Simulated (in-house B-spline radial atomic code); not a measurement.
**Ru⁷⁺: highest level by several methods**

In exact Kohn-Sham theory the highest occupied level equals minus the energy to remove an electron. How near do common methods come for Ru⁷⁺?

Program: in-house B-spline radial atomic code version 1. Level of theory: scalar-relativistic (X2C), several functionals, spin-polarised; spherical all-electron atom at the radial basis limit. These are calculated values, not measurements, unless marked.

## 1. The atom as given

| Quantity | Value |
| --- | --- |
| element | ruthenium (Z = 44) |
| charge | +7 |
| electrons | 37 |
| configuration | [Kr] 4d1 |
| nucleus | Fermi, rms radius 4.481 fm |

The outer shells:

[Kr] 4d1
```
[Kr] core
4d [↑ ][  ][  ][  ][  ]
```

Where spins are not typed, each open shell is filled with up spins first.

## 2. exchange-only LDA

The run's settings:

```ini
Z = 44
electrons = 37.0
configuration = [Kr] 4d1
hamiltonian = x2c
method = lda,
spin_polarised = True
nucleus = fermi
rms_radius = 4.4809
mass_number = 102
atomic_mass = 101.904340312
speed_of_light = 137.035999084
```

From the run's result record (rounded, not every field):

```text
{
  "status": "converged",
  "scf [iteration, energy, orbital gradient]": [
    [1, -4502.77619114, 0.622],
    [2, -4507.59725151, 0.348],
    [3, -4509.32764483, 0.0672],
    [4, -4509.4182628, 0.0204],
    [5, -4509.42304717, 0.008],
    [6, -4509.42433228, 0.000847],
    [7, -4509.42434178, 1.82e-05],
    [8, -4509.42434178, 1.57e-06],
    [9, -4509.42434178, 6.47e-08]
  ],
  "energy [hartree]": {"total": -4509.42434178, "kinetic": 4694.71720394, "nuclear": -10768.2048107, "coulomb": 1686.17229779, "xc": -122.109032826},
  "orbitals [hartree, bohr; first row names the columns]": [
    ["name", "occ", "eps", "<r>", "<r^2>", "<1/r>", "r_max"],
    ["1s up", 1.0, -807.84521, 0.032958, 0.0014774, 47.459, 0.021131],
    ["1s down", 1.0, -807.84522, 0.032958, 0.0014774, 47.459, 0.021131],
    ["2s up", 1.0, -119.74096, 0.14541, 0.024986, 10.658, 0.12301],
    ["2s down", 1.0, -119.73229, 0.14541, 0.024985, 10.658, 0.12301],
    ["2p up", 3.0, -107.7858, 0.12681, 0.019659, 10.085, 0.098023],
    ["2p down", 3.0, -107.77905, 0.1268, 0.019657, 10.085, 0.09802],
    ["3s up", 1.0, -24.39873, 0.40287, 0.18595, 3.6554, 0.36204],
    ["3s down", 1.0, -24.392359, 0.40282, 0.18589, 3.6556, 0.36205],
    ["3p up", 3.0, -20.4656, 0.4028, 0.18875, 3.4373, 0.35489],
    ["3p down", 3.0, -20.458627, 0.40273, 0.18866, 3.4376, 0.3549],
    ["3d up", 5.0, -14.108928, 0.38322, 0.17578, 3.2019, 0.3],
    ["3d down", 5.0, -14.099656, 0.3831, 0.17563, 3.2024, 0.30004],
    ["4s up", 1.0, -6.6207818, 0.97699, 1.0754, 1.421, 0.89875],
    ["4s down", 1.0, -6.5766603, 0.97567, 1.0727, 1.4238, 0.89756],
    ["4p up", 3.0, -5.4551511, 1.0494, 1.2481, 1.2923, 0.954],
    ["4p down", 3.0, -5.4089059, 1.048, 1.2451, 1.2947, 0.95253],
    ["4d up", 1.0, -3.7005139, 1.2232, 1.7181, 1.0729, 1.0798]
  ],
  "sum_r [bohr^k]": {"-1": 248.378, "1": 17.63941, "2": 14.77755},
  "radius_at_0.001 [bohr]": 2.501,
  "radius_enclosing [bohr]": {"0.5": 0.3485, "0.9": 1.091, "0.99": 1.75},
  "slater [hartree]": {
    "F0(4p up,4p up)": 0.85584,
    "F2(4p up,4p up)": 0.45282,
    "F0(4p up,4p down)": 0.85642,
    "F2(4p up,4p down)": 0.45301,
    "F0(4p up,4d up)": 0.78794,
    "F2(4p up,4d up)": 0.404,
    "G1(4p up,4d up)": 0.51161,
    "G3(4p up,4d up)": 0.31828,
    "F0(4p down,4p down)": 0.857,
    "F2(4p down,4p down)": 0.4532,
    "F0(4p down,4d up)": 0.78837,
    "F2(4p down,4d up)": 0.40398,
    "F0(4d up,4d up)": 0.73533,
    "F2(4d up,4d up)": 0.37979,
    "F4(4d up,4d up)": 0.25418
  }
}
```

Run time: 0.1 s. Hardware: 1 thread, shared host.

radius_at_0.001 is where the density falls to 0.001 electrons per bohr³.

Radial density 4πr²n(r) and radial functions P(r) = rR(r):

```
r (bohr)      4πr²n  4p down    4d up
 0.00262      6.447   0.0039   0.0000
 0.00387      11.53   0.0077   0.0001
 0.00571      19.62   0.0152   0.0002
 0.00843      31.11   0.0297   0.0005
  0.0124      44.27   0.0563   0.0015
  0.0184      54.50   0.1044   0.0044
  0.0271      55.15   0.1805   0.0120
  0.0400      48.56   0.2845   0.0318
  0.0591      51.03   0.3834   0.0781
  0.0872      66.73   0.3857   0.1719
   0.129      64.07   0.1637   0.3250
   0.190      45.13  -0.2802   0.4869
   0.280      52.12  -0.6142   0.5073
   0.414      43.92  -0.3239   0.1982
   0.611      16.73   0.5430  -0.4120
   0.902      12.49   1.1186  -0.9313
    1.33      6.180   0.8346  -0.9121
    1.96     0.7143   0.2689  -0.4550
    2.90    0.01445   0.0293  -0.0944
    4.28  3.689e-05   0.0007  -0.0058
```

Clear maxima of the radial density (full grid of the record): 0.022, 0.11, 0.34 bohr.

## 3. RPBE

The settings differ from step 2 so:

```diff
@@ -4,3 +4,3 @@
 hamiltonian = x2c
-method = lda,
+method = rpbe,pbe
 spin_polarised = True
```

From the record:

```text
{
  "status": "converged",
  "scf [iteration, energy, orbital gradient]": [
    [1, -4511.39892391, 0.602],
    [2, -4516.4357113, 0.332],
    [3, -4518.06179599, 0.0682],
    [4, -4518.15099001, 0.0219],
    [5, -4518.15572555, 0.00828],
    [6, -4518.15702731, 0.000795],
    [7, -4518.15703469, 3.58e-05],
    [8, -4518.15703471, 1.58e-06],
    [9, -4518.15703471, 1.31e-07]
  ],
  "energy [hartree]": {"total": -4518.15703471, "kinetic": 4702.71873748, "nuclear": -10777.3774954, "coulomb": 1687.455851, "xc": -130.954127771},
  "orbitals [hartree, bohr; first row names the columns]": [
    ["name", "occ", "eps", "<r>"],
    ["1s up", 1.0, -809.13758, 0.032917],
    ["1s down", 1.0, -809.13773, 0.032917],
    ["2s up", 1.0, -119.98009, 0.14522],
    ["2s down", 1.0, -119.9715, 0.14522],
    ["2p up", 3.0, -107.91327, 0.12674],
    ["2p down", 3.0, -107.90689, 0.12673],
    ["3s up", 1.0, -24.53551, 0.40189],
    ["3s down", 1.0, -24.531575, 0.40187],
    ["3p up", 3.0, -20.566328, 0.40208],
    ["3p down", 3.0, -20.561689, 0.40204],
    ["3d up", 5.0, -14.18197, 0.38278],
    ["3d down", 5.0, -14.174263, 0.38272],
    ["4s up", 1.0, -6.6934431, 0.97647],
    ["4s down", 1.0, -6.6509831, 0.97528],
    ["4p up", 3.0, -5.5217497, 1.0479],
    ["4p down", 3.0, -5.4772894, 1.0472],
    ["4d up", 1.0, -3.7572481, 1.219]
  ],
  "sum_r [bohr^k]": {"-1": 248.5998, "1": 17.61623, "2": 14.72467}
}
```

It took 0.12 s on 1 thread, shared host.

## 4. AM05

The settings differ from step 3 so:

```diff
@@ -4,3 +4,3 @@
 hamiltonian = x2c
-method = rpbe,pbe
+method = am05
 spin_polarised = True
```

From the record:

```text
{
  "status": "converged",
  "scf [iteration, energy, orbital gradient]": [
    [1, -4506.70499098, 0.613],
    [2, -4511.66049377, 0.342],
    [3, -4513.33803734, 0.0673],
    [4, -4513.42815779, 0.0216],
    [5, -4513.43306849, 0.00822],
    [6, -4513.43435141, 0.000834],
    [7, -4513.43436002, 2.52e-05],
    [8, -4513.43436003, 1.25e-06],
    [9, -4513.43436003, 6.68e-08]
  ],
  "energy [hartree]": {"total": -4513.43436003, "kinetic": 4696.37918227, "nuclear": -10770.6571678, "coulomb": 1687.00928498, "xc": -126.165659487},
  "orbitals [hartree, bohr; first row names the columns]": [
    ["name", "occ", "eps", "<r>"],
    ["1s up", 1.0, -808.04067, 0.032951],
    ["1s down", 1.0, -808.04066, 0.032951],
    ["2s up", 1.0, -119.84805, 0.14538],
    ["2s down", 1.0, -119.83952, 0.14537],
    ["2p up", 3.0, -107.86252, 0.12681],
    ["2p down", 3.0, -107.85596, 0.1268],
    ["3s up", 1.0, -24.489493, 0.40256],
    ["3s down", 1.0, -24.484221, 0.40252],
    ["3p up", 3.0, -20.546921, 0.40255],
    ["3p down", 3.0, -20.541, 0.40249],
    ["3d up", 5.0, -14.186611, 0.38295],
    ["3d down", 5.0, -14.178129, 0.38286],
    ["4s up", 1.0, -6.6868092, 0.97625],
    ["4s down", 1.0, -6.647606, 0.97515],
    ["4p up", 3.0, -5.5186374, 1.0474],
    ["4p down", 3.0, -5.4776669, 1.0464],
    ["4d up", 1.0, -3.7567053, 1.2159]
  ],
  "sum_r [bohr^k]": {"-1": 248.436, "1": 17.61526, "2": 14.71413}
}
```

Wall time 0.1 s (1 thread, shared host).

## 5. revTPSS

The settings differ from step 4 so:

```diff
@@ -4,3 +4,3 @@
 hamiltonian = x2c
-method = am05
+method = revtpss,revtpss
 spin_polarised = True
```

From the record:

```text
{
  "status": "converged",
  "scf [iteration, energy, orbital gradient]": [
    [1, -4517.24067452, 0.0686],
    [2, -4517.24410047, 0.00223],
    [3, -4517.24414359, 0.00077],
    [4, -4517.24414552, 0.000308],
    [5, -4517.24414564, 4.8e-05],
    [6, -4517.24414567, 1.69e-05],
    [7, -4517.24414567, 7.14e-07],
    [8, -4517.24414567, 2.72e-08]
  ],
  "energy [hartree]": {"total": -4517.24414567, "kinetic": 4701.52822128, "nuclear": -10775.7119185, "coulomb": 1686.95938509, "xc": -130.019833562},
  "orbitals [hartree, bohr; first row names the columns]": [
    ["name", "occ", "eps", "<r>"],
    ["1s up", 1.0, -810.07816, 0.032902],
    ["1s down", 1.0, -810.07828, 0.032902],
    ["2s up", 1.0, -120.12766, 0.14515],
    ["2s down", 1.0, -120.12039, 0.14515],
    ["2p up", 3.0, -107.94456, 0.12677],
    ["2p down", 3.0, -107.93875, 0.12676],
    ["3s up", 1.0, -24.618076, 0.40162],
    ["3s down", 1.0, -24.614805, 0.40161],
    ["3p up", 3.0, -20.605433, 0.4021],
    ["3p down", 3.0, -20.600802, 0.40206],
    ["3d up", 5.0, -14.186509, 0.38297],
    ["3d down", 5.0, -14.177806, 0.38289],
    ["4s up", 1.0, -6.7199666, 0.97776],
    ["4s down", 1.0, -6.6783202, 0.97662],
    ["4p up", 3.0, -5.5357201, 1.0483],
    ["4p down", 3.0, -5.4905391, 1.0476],
    ["4d up", 1.0, -3.7499243, 1.216]
  ],
  "sum_r [bohr^k]": {"-1": 248.5606, "1": 17.61964, "2": 14.72293}
}
```

It took 0.17 s on 1 thread, shared host.

Meta-GGA runs start from a PBE run whose iterations are not counted.

## 6. Hartree-Fock

The settings differ from step 5 so:

```diff
@@ -4,3 +4,3 @@
 hamiltonian = x2c
-method = revtpss,revtpss
+method = hf
 spin_polarised = True
```

From the record:

```text
{
  "status": "converged",
  "scf [iteration, energy, orbital gradient]": [
    [1, -4509.48233644, 0.593],
    [2, -4515.53180411, 0.256],
    [3, -4516.18190682, 0.0736],
    [4, -4516.24472182, 0.0201],
    [5, -4516.25078882, 0.01],
    [6, -4516.25175283, 0.000393],
    [7, -4516.25175556, 4.4e-05],
    [8, -4516.25175558, 4.61e-06],
    [9, -4516.25175558, 7.82e-07],
    [10, -4516.25175558, 3.05e-08]
  ],
  "energy [hartree]": {"total": -4516.25175558, "kinetic": 4701.99536212, "nuclear": -10776.4364937, "coulomb": 1686.90852674, "exact_exchange": -128.719150768},
  "orbitals [hartree, bohr; first row names the columns]": [
    ["name", "occ", "eps", "<r>"],
    ["1s up", 1.0, -821.31118, 0.03291],
    ["1s down", 1.0, -821.31136, 0.03291],
    ["2s up", 1.0, -124.67011, 0.14494],
    ["2s down", 1.0, -124.65428, 0.14493],
    ["2p up", 3.0, -111.88876, 0.12676],
    ["2p down", 3.0, -111.87321, 0.12674],
    ["3s up", 1.0, -26.647475, 0.39945],
    ["3s down", 1.0, -26.639871, 0.3994],
    ["3p up", 3.0, -22.328253, 0.3999],
    ["3p down", 3.0, -22.318839, 0.39983],
    ["3d up", 5.0, -15.368894, 0.38203],
    ["3d down", 5.0, -15.347303, 0.38212],
    ["4s up", 1.0, -7.3475979, 0.98081],
    ["4s down", 1.0, -7.2706984, 0.97942],
    ["4p up", 3.0, -5.9393503, 1.0526],
    ["4p down", 3.0, -5.8434463, 1.052],
    ["4d up", 1.0, -4.0532645, 1.2258]
  ],
  "sum_r [bohr^k]": {"-1": 248.5736, "1": 17.63469, "2": 14.77597}
}
```

Wall time 0.13 s (1 thread, shared host).

## 7. Results

| method | rung | total energy (hartree) | −ε highest (eV) | −ε less tabulated (eV) |
| --- | --- | --- | --- | --- |
| exchange-only LDA | LDA | -4509.4243 | 100.70 (4d up) | -9.30 |
| RPBE | GGA | -4518.1570 | 102.24 (4d up) | -7.76 |
| AM05 | GGA | -4513.4344 | 102.23 (4d up) | -7.77 |
| revTPSS | meta-GGA | -4517.2441 | 102.04 (4d up) | -7.96 |
| Hartree-Fock | Hartree-Fock | -4516.2518 | 110.29 (4d up) | +0.29 |

**Reading.** Against the tabulated ionisation energy, 110 ± 2.1 eV (tabulated theoretical; NIST Atomic Spectra Database), the best here is Hartree-Fock (+0.29 eV) and the worst exchange-only LDA (-9.30 eV, or 8.5 %). Mean absolute error by rung: LDA 9.30 eV, GGA 7.77 eV, meta-GGA 7.96 eV, Hartree-Fock 0.29 eV. Relativistic terms that these runs lack can be as large as the gaps between close methods, so the nearest may be so by luck. Spin-orbit coupling is left out. Open shells are averaged (over orientations, and over spins where the run is restricted), while tables refer to the lowest levels. The semilocal levels all lie too high, since self-interaction spoils the long-range potential; for them −ε is no ionisation energy.

Members of this set that are not shown: 1 did not converge; 4 used exact exchange with fractional occupations of an open shell, which is unsound here.

Cost against accuracy (CPU time on one thread of a shared host; * marks runs that also wrote radial tables):

| method | CPU time | miss (eV) |
| --- | --- | --- |
| exchange-only LDA* | 0.1 s | -9.30 |
| AM05 | 0.1 s | -7.77 |
| RPBE* | 0.12 s | -7.76 |
| Hartree-Fock | 0.13 s | +0.29 |
| revTPSS | 0.17 s | -7.96 |
